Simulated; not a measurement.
# In3Cl: a trial structure relaxed, part 2 of 2

Aim: relax In3Cl from this start, structure listed in a database for this formula (P6_3/mmc, No. 194), and see where it ends.

DFT PBE, scalar-relativistic, plane waves, PAW. The steps go on from the part before.

### Step 3. Relaxing cell and atoms

input.yaml reads:

```yaml
crystal:
  lattice:
    - [6.580997805, 0.0, 0.0]
    - [-3.2904989025, 5.6993112814, 0.0]
    - [0.0, 0.0, 6.118938]
  atoms:
    - { symbol: In, position: [0.330193, 0.1650965, 0.75] }
    - { symbol: In, position: [0.8349035, 0.1650965, 0.75] }
    - { symbol: In, position: [0.8349035, 0.669807, 0.75] }
    - { symbol: In, position: [0.669807, 0.8349035, 0.25] }
    - { symbol: In, position: [0.1650965, 0.8349035, 0.25] }
    - { symbol: In, position: [0.1650965, 0.330193, 0.25] }
    - { symbol: Cl, position: [0.66666667, 0.33333333, 0.25] }
    - { symbol: Cl, position: [0.33333333, 0.66666667, 0.75] }
basis:
  ecutwfc: 420
kpoints:
  mp_grid: { grid: [6, 6, 6] }
hamiltonian:
  xc: pbe
scf:
  occupations: { method: gaussian, width: 0.1 }
output:
  forces: true
  stress: true
  eigenvalues: true
relax:
  adjacent_minimum: "off"
  f_tol: 0.01
  max_steps: 80
  cell: { stress_tol: 0.05 }
```

Command:

```sh
> dft run input.yaml --threads 1 --pin off --max-ram 2560MiB --backend cpu --events-out ev --progress --plain --runs-dir out
```

Output:

```text
Warning: RAYON_NUM_THREADS=1 ignored (pool sized by the plan → 1); use --threads N
Engine: dft, x86_64-unknown-linux-gnu
Pseudopotentials: kind: paw
Pseudopotential: In, paw, valence charge 13, recommended cutoff 420 eV (normal), In.paw
Pseudopotential: Cl, paw, valence charge 7, recommended cutoff 420 eV (normal), Cl.paw
Functional definition: PBE
  parameter kappa = 0.804
  parameter beta = 0.06672455060314922
  exchange = pbe_x(kappa = kappa, mu = beta*pi^2/3)
  correlation = pbe_c(beta = beta)
Crystal: 8 atoms, lattice volume = 229.504 Å³
Basis set: ecut = 420 eV, 4413 PW (Γ), exchange–correlation on 90×90×90 points (8 copies of the dense FFT grid, shifted against one another)
Bands: 56, of which v1, the nominal top of the filled ones, is band 46 counted from 1 (45 counted from 0)
Symmetry: 24 space group operations
Space group: P63/mmc (ITA 194), of the structure as read, at distance tolerance 6.1e-5 Å
k-points: 28 of 216
Non-local potential: In, projectors of the file, l = 0: 2, l = 1: 2, l = 2: 2, l = 3: 2
Non-local potential: Cl, projectors of the file, l = 0: 2, l = 1: 2, l = 2: 2
PAW form: soft (Blöchl's): semilocal exchange-correlation on the pseudo side does not see the compensation charge
PAW one-centre angular grid: In, 590 points (default); XC on 64 Gauss nodes
PAW one-centre angular grid: Cl, 110 points (default); XC on 64 Gauss nodes
Initial density: superposition of atomic densities (neutral atoms: chi_scale 0, normalization atom), corrected by the library's trained network
Initial wavefunctions: pseudopotential atomic-orbital guess
Functional: x = pbe(κ = 0.804, μ = 0.2195149727645171), c = pbe(β = 0.06672455060314922)
SCF iter   1: F=—  HF=-35747.903345 eV  |F-HF|=—  |Δ(HF+E_count)|=         —  Δρ=2.19e-3  dr2=3.16e-2  ethr=1.77e-3  ⟨swp⟩=6.9  Hψ=6004  notcnv=0
preconditioner: auto → Kerker (q_TF=auto, 2.343 Å⁻¹)  [metal: Δε(μ)=0.106 eV  Ē_g=13.678 eV  σ=0.100 eV  W_gap=0.44  n_scr=58 (ndim 8)  ℏωp=23.5 eV  f_vac=0.000  D(μ)=2.01/eV (n_scr^D=8)]
SCF iter   2: F=—  HF=-35747.893623 eV  |F-HF|=—  |Δ(HF+E_count)|=   9.72e-3  Δρ=1.19e-3  dr2=1.16e-2  ethr=3.43e-5  ⟨swp⟩=1.9  Hψ=2956  notcnv=0
SCF iter   3: F=—  HF=-35747.891019 eV  |F-HF|=—  |Δ(HF+E_count)|=   2.60e-3  Δρ=6.30e-4  dr2=2.20e-3  ethr=1.26e-5  ⟨swp⟩=2.2  Hψ=1934  notcnv=0
SCF iter   4: F=—  HF=-35747.890387 eV  |F-HF|=—  |Δ(HF+E_count)|=   6.32e-4  Δρ=1.95e-4  dr2=2.88e-4  ethr=2.39e-6  ⟨swp⟩=2.2  Hψ=2060  notcnv=0
SCF iter   5: F=—  HF=-35747.890332 eV  |F-HF|=—  |Δ(HF+E_count)|=   5.45e-5  Δρ=7.73e-5  dr2=1.97e-5  ethr=3.13e-7  ⟨swp⟩=2.0  Hψ=1853  notcnv=0
SCF iter   6: F=—  HF=-35747.890256 eV  |F-HF|=—  |Δ(HF+E_count)|=   7.57e-5  Δρ=1.43e-5  dr2=8.93e-7  ethr=2.14e-8  ⟨swp⟩=2.1  Hψ=1976  notcnv=0
SCF iter   7: F=-35747.890257 eV  HF=-35747.890257 eV  |F-HF|=2.62e-9  |Δ(HF+E_count)|=   3.50e-7  Δρ=4.00e-6  dr2=5.89e-8  ethr=1.09e-10  ⟨swp⟩=8.0  Hψ=7347  notcnv=0
SCF 1 converged in 7 iterations: F = -35747.890257 eV  dr2 = 5.89e-8
relax step   1: F+E_penalty+E_count = -35747.89025673 eV  Δ(F+E_penalty+E_count) = +0.000e0 eV  max|allowed force component| = 7.789e-2 eV/Å  Δτ_max = 0.0000 Å  P = +0.159 GPa  Ω = 229.504 Å³  (7 SCF iters, dr2 threshold 1.00e-7 eV, accepted)
Crystal: 8 atoms, lattice volume = 230.409 Å³
Basis set: ecut = 420 eV, 4437 PW (Γ), exchange–correlation on 90×90×90 points (8 copies of the dense FFT grid, shifted against one another)
Initial density: handed on by an earlier stage of this run
Initial wavefunctions: those handed on with the density
iter 1 solved again at ethr=3.03e-6 eV; its pass at ethr=3.10e-3 eV (dr2=2.79e-3 eV) is discarded
SCF iter   1: F=—  HF=-35747.898289 eV  |F-HF|=—  |Δ(HF+E_count)|=         —  Δρ=6.72e-4  dr2=2.78e-3  ethr=3.03e-6  ⟨swp⟩=1.9  Hψ=7829  notcnv=0
preconditioner: auto → Kerker (q_TF=auto, 2.341 Å⁻¹)  [metal: Δε(μ)=0.111 eV  Ē_g=13.661 eV  σ=0.100 eV  W_gap=0.50  n_scr=58 (ndim 8)  ℏωp=23.5 eV  f_vac=0.000  D(μ)=2.60/eV (n_scr^D=8)]
SCF iter   2: F=—  HF=-35747.897808 eV  |F-HF|=—  |Δ(HF+E_count)|=   4.81e-4  Δρ=3.35e-4  dr2=9.58e-4  ethr=3.02e-6  ⟨swp⟩=1.5  Hψ=2189  notcnv=0
preconditioner: auto → Resta (q_TF=auto, 2.341 Å⁻¹)  ε∞=4.0  [insulator: Δε(μ)=0.113 eV  Ē_g=13.660 eV  σ=0.100 eV  W_gap=0.51  n_scr=58 (ndim 8)  ℏωp=23.5 eV  f_vac=0.000  D(μ)=2.59/eV (n_scr^D=8)  ε∞_Penn≈4.0]
SCF iter   3: F=—  HF=-35747.897576 eV  |F-HF|=—  |Δ(HF+E_count)|=   2.32e-4  Δρ=7.12e-5  dr2=3.09e-5  ethr=1.04e-6  ⟨swp⟩=3.0  Hψ=2828  notcnv=0
SCF iter   4: F=—  HF=-35747.897492 eV  |F-HF|=—  |Δ(HF+E_count)|=   8.36e-5  Δρ=1.63e-5  dr2=1.11e-6  ethr=3.36e-8  ⟨swp⟩=2.0  Hψ=1940  notcnv=0
SCF iter   5: F=-35747.897492 eV  HF=-35747.897492 eV  |F-HF|=8.07e-8  |Δ(HF+E_count)|=   6.22e-8  Δρ=7.10e-6  dr2=1.57e-7  ethr=4.12e-10  ⟨swp⟩=7.4  Hψ=6090  notcnv=0
the search or the solves at the SCF's close seem to have found levels that the self-consistency loop had missed (the run counts 1). By its estimate they hold under 1e-12 electrons; where the run keeps them, the occupations were computed again with them
SCF 2 converged in 5 iterations: F = -35747.897492 eV  dr2 = 1.57e-7
relax step   2: F+E_penalty+E_count = -35747.89749190 eV  Δ(F+E_penalty+E_count) = -7.235e-3 eV  max|allowed force component| = 7.107e-4 eV/Å  Δτ_max = 0.0140 Å  P = -0.014 GPa  Ω = 230.409 Å³  energy of the carried Pulay correction = -1.681e-4 eV  (5 SCF iters, dr2 threshold 3.79e-7 eV, accepted)
Crystal: 8 atoms, lattice volume = 230.204 Å³
iter 1 solved again at ethr=2.29e-7 eV; its pass at ethr=3.10e-3 eV (dr2=2.11e-4 eV) is discarded
SCF iter   1: F=—  HF=-35747.899459 eV  |F-HF|=—  |Δ(HF+E_count)|=         —  Δρ=2.11e-4  dr2=1.76e-4  ethr=2.29e-7  ⟨swp⟩=3.0  Hψ=8488  notcnv=0
preconditioner: auto → Kerker (q_TF=auto, 2.342 Å⁻¹)  [metal: Δε(μ)=0.029 eV  Ē_g=13.661 eV  σ=0.100 eV  W_gap=0.16  n_scr=46 (ndim 8)  ℏωp=23.5 eV  f_vac=0.000  D(μ)=2.77/eV (n_scr^D=8)]
SCF iter   2: F=—  HF=-35747.899433 eV  |F-HF|=—  |Δ(HF+E_count)|=   2.58e-5  Δρ=1.38e-4  dr2=8.30e-5  ethr=1.91e-7  ⟨swp⟩=1.0  Hψ=1568  notcnv=0
SCF iter   3: F=—  HF=-35747.899324 eV  |F-HF|=—  |Δ(HF+E_count)|=   1.09e-4  Δρ=2.27e-5  dr2=2.33e-6  ethr=9.03e-8  ⟨swp⟩=2.0  Hψ=1956  notcnv=0
SCF iter   4: F=—  HF=-35747.899324 eV  |F-HF|=—  |Δ(HF+E_count)|=   1.75e-7  Δρ=8.15e-6  dr2=2.17e-7  ethr=2.53e-9  ⟨swp⟩=2.9  Hψ=2887  notcnv=0
SCF iter   5: F=-35747.899324 eV  HF=-35747.899324 eV  |F-HF|=4.27e-9  |Δ(HF+E_count)|=   3.41e-8  Δρ=2.03e-6  dr2=2.17e-8  ethr=1.77e-10  ⟨swp⟩=5.6  Hψ=5335  notcnv=0
SCF 3 converged in 5 iterations: F = -35747.899324 eV  dr2 = 2.17e-8
relax step   3: F+E_penalty+E_count = -35747.89932421 eV  Δ(F+E_penalty+E_count) = -1.832e-3 eV  max|allowed force component| = 1.177e-3 eV/Å  Δτ_max = 0.0018 Å  P = -0.044 GPa  Ω = 230.204 Å³  energy of the carried Pulay correction = -1.302e-4 eV  (5 SCF iters, dr2 threshold 1.63e-7 eV, accepted)
Crystal: 8 atoms, lattice volume = 229.127 Å³
Basis set: ecut = 420 eV, 4389 PW (Γ), exchange–correlation on 90×90×90 points (8 copies of the dense FFT grid, shifted against one another)
iter 1 solved again at ethr=4.70e-7 eV; its pass at ethr=3.10e-3 eV (dr2=4.33e-4 eV) is discarded
SCF iter   1: F=—  HF=-35747.899924 eV  |F-HF|=—  |Δ(HF+E_count)|=         —  Δρ=2.29e-4  dr2=3.26e-4  ethr=4.70e-7  ⟨swp⟩=3.2  Hψ=7723  notcnv=0
preconditioner: auto → Kerker (q_TF=auto, 2.343 Å⁻¹)  [metal: Δε(μ)=0.042 eV  Ē_g=13.670 eV  σ=0.100 eV  W_gap=0.23  n_scr=46 (ndim 8)  ℏωp=23.5 eV  f_vac=0.000  D(μ)=2.80/eV (n_scr^D=8)]
SCF iter   2: F=—  HF=-35747.899859 eV  |F-HF|=—  |Δ(HF+E_count)|=   6.53e-5  Δρ=1.16e-4  dr2=9.72e-5  ethr=3.55e-7  ⟨swp⟩=1.9  Hψ=1699  notcnv=0
SCF iter   3: F=—  HF=-35747.899831 eV  |F-HF|=—  |Δ(HF+E_count)|=   2.78e-5  Δρ=4.53e-5  dr2=1.47e-5  ethr=1.06e-7  ⟨swp⟩=2.0  Hψ=1735  notcnv=0
SCF iter   4: F=—  HF=-35747.899750 eV  |F-HF|=—  |Δ(HF+E_count)|=   8.05e-5  Δρ=1.77e-5  dr2=9.83e-7  ethr=1.60e-8  ⟨swp⟩=2.0  Hψ=1824  notcnv=0
SCF iter   5: F=—  HF=-35747.899750 eV  |F-HF|=—  |Δ(HF+E_count)|=   1.41e-7  Δρ=6.37e-6  dr2=1.56e-7  ethr=1.07e-9  ⟨swp⟩=2.0  Hψ=2799  notcnv=0
SCF iter   6: F=-35747.899750 eV  HF=-35747.899750 eV  |F-HF|=1.54e-9  |Δ(HF+E_count)|=   1.61e-8  Δρ=2.00e-6  dr2=1.26e-8  ethr=3.66e-11  ⟨swp⟩=6.1  Hψ=5413  notcnv=0
SCF 4 converged in 6 iterations: F = -35747.899750 eV  dr2 = 1.26e-8
relax step   4: F+E_penalty+E_count = -35747.89975035 eV  Δ(F+E_penalty+E_count) = -4.261e-4 eV  max|allowed force component| = 4.753e-3 eV/Å  Δτ_max = 0.0022 Å  P = +0.053 GPa  Ω = 229.127 Å³  energy of the carried Pulay correction = +7.044e-5 eV  (6 SCF iters, dr2 threshold 3.36e-8 eV, accepted)
Crystal: 8 atoms, lattice volume = 229.586 Å³
iter 1 solved again at ethr=8.54e-8 eV; its pass at ethr=3.10e-3 eV (dr2=7.86e-5 eV) is discarded
SCF iter   1: F=—  HF=-35747.899861 eV  |F-HF|=—  |Δ(HF+E_count)|=         —  Δρ=9.82e-5  dr2=7.12e-5  ethr=8.54e-8  ⟨swp⟩=2.1  Hψ=7051  notcnv=0
preconditioner: auto → Kerker (q_TF=auto, 2.343 Å⁻¹)  [metal: Δε(μ)=0.039 eV  Ē_g=13.666 eV  σ=0.100 eV  W_gap=0.21  n_scr=46 (ndim 8)  ℏωp=23.5 eV  f_vac=0.000  D(μ)=2.83/eV (n_scr^D=8)]
SCF iter   2: F=—  HF=-35747.899849 eV  |F-HF|=—  |Δ(HF+E_count)|=   1.16e-5  Δρ=5.20e-5  dr2=2.44e-5  ethr=7.74e-8  ⟨swp⟩=1.6  Hψ=1621  notcnv=0
SCF iter   3: F=—  HF=-35747.899828 eV  |F-HF|=—  |Δ(HF+E_count)|=   2.08e-5  Δρ=2.03e-5  dr2=3.72e-6  ethr=2.65e-8  ⟨swp⟩=2.0  Hψ=1742  notcnv=0
SCF iter   4: F=—  HF=-35747.899752 eV  |F-HF|=—  |Δ(HF+E_count)|=   7.59e-5  Δρ=5.96e-6  dr2=1.39e-7  ethr=4.05e-9  ⟨swp⟩=2.0  Hψ=1914  notcnv=0
SCF iter   5: F=-35747.899752 eV  HF=-35747.899752 eV  |F-HF|=1.47e-9  |Δ(HF+E_count)|=   1.58e-8  Δρ=1.91e-6  dr2=8.96e-9  ethr=1.15e-11  ⟨swp⟩=3.0  Hψ=6192  notcnv=0
SCF 5 converged in 5 iterations: F = -35747.899752 eV  dr2 = 8.96e-9
relax step   5: F+E_penalty+E_count = -35747.89975241 eV  Δ(F+E_penalty+E_count) = -2.054e-6 eV  max|allowed force component| = 1.712e-3 eV/Å  Δτ_max = 0.0010 Å  P = -0.002 GPa  Ω = 229.586 Å³  energy of the carried Pulay correction = -1.521e-5 eV  (5 SCF iters, dr2 threshold 1.06e-8 eV, accepted)
Initial wavefunctions: pseudopotential atomic-orbital guess (no wavefunctions were taken with the density)
iter 1 solved again at ethr=2.38e-7 eV; its pass at ethr=3.10e-3 eV (dr2=2.19e-4 eV) is discarded
SCF iter   1: F=—  HF=-35747.899835 eV  |F-HF|=—  |Δ(HF+E_count)|=         —  Δρ=2.06e-5  dr2=1.37e-7  ethr=2.38e-7  ⟨swp⟩=2.9  Hψ=9373  notcnv=0
eigensolver tolerance schedule: the retry pair's looser diagonalisation over-reported the residual by 1596.04 of it (diagonalisation noise at 0.14 of the residual, at the tolerance the schedule requests for it); recorded, not acted on — ethr = c·dr2/N_el stays at c = 1.0e-1
SCF iter   2: F=—  HF=-35747.899756 eV  |F-HF|=—  |Δ(HF+E_count)|=   7.94e-5  Δρ=1.10e-5  dr2=4.45e-8  ethr=1.49e-10  ⟨swp⟩=3.2  Hψ=3887  notcnv=0
SCF iter   3: F=—  HF=-35747.899756 eV  |F-HF|=—  |Δ(HF+E_count)|=   5.53e-7  Δρ=1.85e-6  dr2=5.28e-9  ethr=4.84e-11  ⟨swp⟩=2.0  Hψ=2800  notcnv=0
SCF iter   4: F=—  HF=-35747.899756 eV  |F-HF|=—  |Δ(HF+E_count)|=   1.13e-9  Δρ=6.80e-7  dr2=1.22e-9  ethr=5.74e-12  ⟨swp⟩=2.0  Hψ=2408  notcnv=0
SCF iter   5: F=—  HF=-35747.899756 eV  |F-HF|=—  |Δ(HF+E_count)|=  2.26e-10  Δρ=4.47e-7  dr2=3.20e-10  ethr=1.33e-12  ⟨swp⟩=2.0  Hψ=2800  notcnv=0
SCF iter   6: F=-35747.899756 eV  HF=-35747.899756 eV  |F-HF|=7.28e-11  |Δ(HF+E_count)|=  1.09e-10  Δρ=2.17e-7  dr2=6.22e-11  ethr=1.00e-12  ⟨swp⟩=3.2  Hψ=5887  notcnv=0
SCF 6 converged in 6 iterations: F = -35747.899756 eV  dr2 = 6.22e-11
relax step   6: F+E_penalty+E_count = -35747.89975641 eV  Δ(F+E_penalty+E_count) = -3.996e-6 eV  max|allowed force component| = 1.699e-3 eV/Å  Δτ_max = 0.0000 Å  P = -0.003 GPa  Ω = 229.586 Å³  stress off target by 5.70e-3 GPa  SCF on the basis re-selected at this cell (its energy is not comparable with the rows above)  (6 SCF iters)
basis re-selected at this cell: Δ(F+E_penalty+E_count) = -3.996e-6 eV, ΔP = -0.001 GPa vs the last step (what re-selecting the basis moved, of the pressure what is left beyond the Pulay correction that the steps carried, after the strain that the cell walked since its last selection, with what the two solves' SCF thresholds leave and, on support functions, any second-order correction that the steps lacked; it is no measure of the basis error at this ecutwfc). This SCF's stress stands 5.70e-3 GPa from its target on what of the cell is left free (relax.cell.stress_tol is 5.00e-2 GPa) and its largest allowed force component is 1.70e-3 eV/Å (relax.f_tol is 1.00e-2 eV/Å): within both
SCF converged after 6 iterations
Free energy (F): -35747.899756 eV
Harris-Foulkes:  -35747.899756 eV  (|F-HF|=7.28e-11)
Internal energy: -35747.885614 eV  (E = F + TS)
E sigma→0 (E₀):  -35747.892685 eV
Entropy (-TS):   -0.014142 eV (-1.768 meV/atom)
Fermi energy:    7.784640 eV
--- Per-component energies (eV) ---
  E_band       = -339.748807
  E_kinetic    = 1758.935144
  E_local      = -7616.274841  (includes V_loc(G=0)·N_el)
  E_nonlocal   = 2252.432352
  E_hartree    = 2939.532228
  E_xc         = -1508.375625
  E_vxc        = -840.246302  (∫ρ·V_xc dr)
  E_paw        = -26222.798245  (= ΣΔE_a)
  E_vpaw       = -1773.659393  (= ΣTr[D̂ρ^β])
  E_aug_tail   = 0.000336  (compensation charges beyond the density's cutoff)
  E_ewald      = -7351.336964
  E_smearing   = -0.014142  (= −TS)
  E_closure    = 0.000000  (closes the sum)
  Σ components = -35747.899756   (vs F -35747.899756, Δ=0.00e0)
--- Forces (eV/Å), atoms counted from 1 ---
  atom   1  In     0.00147132     0.00084946     0.00000000
  atom   2  In    -0.00147132     0.00084946     0.00000000
  atom   3  In     0.00000000    -0.00169893     0.00000000
  atom   4  In    -0.00147132    -0.00084946     0.00000000
  atom   5  In     0.00147132    -0.00084946     0.00000000
  atom   6  In    -0.00000000     0.00169893     0.00000000
  atom   7  Cl     0.00000000    -0.00000000     0.00000000
  atom   8  Cl    -0.00000000     0.00000000     0.00000000
  max |Σ_I F_I| component: 1.68e-17 eV/Å
--- Stress (GPa, compression-positive) ---
       -0.005704       0.000000       0.000000
        0.000000      -0.005704       0.000000
        0.000000       0.000000       0.002901
  P = ⅓ Tr σ = -0.0028 GPa (-0.028 kbar)
--- Band table (eV; the first three rows and the last of 28) ---
  k-point 0: bands = ["-7.9027", "-7.8952", "-7.1515", "-7.1481", "-7.1481", "-7.1075", "-7.0973", "-7.0973", "-7.0845", "-7.0465", "-7.0465", "-7.0132", "-6.9956", "-6.9956", "-6.9738", "-6.9605", "-6.9426", "-6.9426", "-6.9212", "-6.9212", "-6.8610", "-6.8610", "-6.8592", "-6.8514", "-6.8513", "-6.8513", "-6.8365", "-6.8365", "-6.7716", "-6.7716", "-6.7518", "-6.7427", "0.0875", "2.6431", "2.7561", "2.7561", "2.8478", "2.8478", "3.0582", "3.9907", "4.4448", "4.4448", "5.2633", "5.8199", "5.8199", "6.7311", "6.9183", "8.7798", "8.7798", "9.7135", "9.7135", "9.8308", "9.8308", "10.6232", "10.6232", "12.8421"]
  k-point 1: bands = ["-7.9030", "-7.8951", "-7.1500", "-7.1454", "-7.1454", "-7.1128", "-7.1016", "-7.1016", "-7.0687", "-7.0501", "-7.0501", "-7.0049", "-7.0049", "-7.0032", "-6.9782", "-6.9533", "-6.9357", "-6.9357", "-6.9184", "-6.9184", "-6.8700", "-6.8630", "-6.8630", "-6.8618", "-6.8531", "-6.8531", "-6.8283", "-6.8283", "-6.7705", "-6.7705", "-6.7510", "-6.7432", "0.1559", "1.9402", "2.8163", "2.8163", "2.9144", "2.9144", "3.7876", "3.8871", "4.3867", "4.3867", "5.5016", "5.5016", "5.5506", "6.0420", "7.7867", "8.7120", "8.7120", "9.3355", "9.3355", "10.3187", "10.3187", "11.4253", "11.4253", "12.2050"]
  k-point 2: bands = ["-7.9023", "-7.8963", "-7.1447", "-7.1377", "-7.1377", "-7.1231", "-7.1130", "-7.1130", "-7.0512", "-7.0512", "-7.0339", "-7.0245", "-7.0245", "-6.9812", "-6.9757", "-6.9439", "-6.9250", "-6.9250", "-6.9159", "-6.9159", "-6.8989", "-6.8891", "-6.8643", "-6.8643", "-6.8569", "-6.8569", "-6.8079", "-6.8079", "-6.7730", "-6.7730", "-6.7490", "-6.7446", "0.3618", "1.2355", "2.9692", "2.9692", "3.0625", "3.0625", "3.8203", "4.1726", "4.2916", "4.2916", "4.8920", "4.8920", "5.9725", "6.0774", "8.6019", "8.6608", "8.6608", "8.8915", "8.8915", "10.6508", "11.6274", "11.6274", "12.6366", "12.6366"]
  k-point 27: bands = ["-7.8250", "-7.8250", "-7.0792", "-7.0792", "-7.0730", "-7.0730", "-7.0383", "-7.0383", "-7.0263", "-7.0263", "-7.0045", "-7.0045", "-6.9894", "-6.9894", "-6.9693", "-6.9693", "-6.9523", "-6.9523", "-6.9225", "-6.9225", "-6.9198", "-6.9198", "-6.9006", "-6.9006", "-6.8904", "-6.8904", "-6.8795", "-6.8795", "-6.8497", "-6.8497", "-6.8100", "-6.8100", "1.2286", "1.2286", "1.2424", "1.2424", "3.8044", "3.8044", "3.8817", "3.8817", "4.3653", "4.3653", "5.3071", "5.3071", "8.1729", "8.1729", "8.5841", "8.5841", "8.7433", "8.7433", "10.5435", "10.5435", "11.0362", "11.0362", "11.6557", "11.6557"]
--- Relaxed structure (5 steps of the walk, 5 accepted, 1 SCFs on fresh bases) ---
  F+E_penalty+E_count = -35747.89975641 eV   max|allowed force component| = 1.699e-3 eV/Å   (the final SCF, on the basis selected at the relaxed cell)
  cell:  # Å, volume = 229.5856 Å³
    - [6.627035161707782, 0.0, 0.0]
    - [-3.313517580853891, 5.739180801811654, 0.0]
    - [0.0, 0.0, 6.036363722650697]
  atoms:
    - { symbol: In, position: [0.3331763612265103, 0.16658818061325514, 0.75] }
    - { symbol: In, position: [0.833411819386745, 0.16658818061325514, 0.75] }
    - { symbol: In, position: [0.833411819386745, 0.6668236387734899, 0.75] }
    - { symbol: In, position: [0.6668236387734898, 0.8334118193867449, 0.25] }
    - { symbol: In, position: [0.16658818061325514, 0.8334118193867449, 0.25] }
    - { symbol: In, position: [0.16658818061325514, 0.3331763612265103, 0.25] }
    - { symbol: Cl, position: [0.6666666666666666, 0.3333333333333333, 0.25] }
    - { symbol: Cl, position: [0.3333333333333333, 0.6666666666666666, 0.75] }
```

It took 64 s on 1 thread of Intel Xeon 6975P-C (Granite Rapids), shared host; peak memory 0.65 GiB.

Step by step:

| step | E - E(step 1) (eV/cell) | largest force component (eV/Å) | pressure (GPa) | volume (Å³) |
| --- | --- | --- | --- | --- |
| 1 | 0.0000 | 0.0779 | 0.16 | 229.50 |
| 2 | -0.0072 | 0.0007 | -0.01 | 230.41 |
| 3 | -0.0091 | 0.0012 | -0.04 | 230.20 |
| 4 | -0.0095 | 0.0048 | 0.05 | 229.13 |
| 5 | -0.0095 | 0.0017 | 0.00 | 229.59 |
| 6 | -0.0095 | 0.0017 | 0.00 | 229.59 |

Step 1 is the start. Step 6 repeats the geometry before it on a plane-wave basis chosen anew for that cell, so its energy need not be comparable with the rows above.

|  | before | after | change |
| --- | --- | --- | --- |
| a (Å) | 6.581 | 6.627 | +0.7 % |
| b (Å) | 6.581 | 6.627 | +0.7 % |
| c (Å) | 6.119 | 6.036 | -1.3 % |
| volume (Å³/atom) | 28.69 | 28.70 | 0.0 % |
| shortest distance (Å) | 3.259 | 3.312 | +1.6 % |
| space group (0.01 Å) | P6_3/mmc | P6_3/mmc | same |

Forces and stress were held to the start's 24 operations: a distortion of lower symmetry was not tested.

### Step 4. Results

This closing draws on all 2 parts. Changes of volume or cell count from the first structure of part 1.

Formation energies count from the elements, computed with the same settings in runs not shown here.

| quantity | value |
| --- | --- |
| cell | a = 6.627 Å, b = 6.627 Å, c = 6.036 Å, α = 90.00°, β = 90.00°, γ = 120.00° |
| space group | P6_3/mmc (No. 194) |
| volume | 28.70 Å³/atom |
| gap on the mesh | none (metal) |
| formation energy from the elements | -0.242 eV/atom |

What this shows: The space group stayed P6_3/mmc, and from the first guess the volume went from 28.69 to 28.70 Å³/atom. With -0.24 eV/atom it lies under the elements, which doesn't yet make it stable against other compounds of them. Spin polarisation is off in the runs that give these values; a magnetic solution could lie lower.
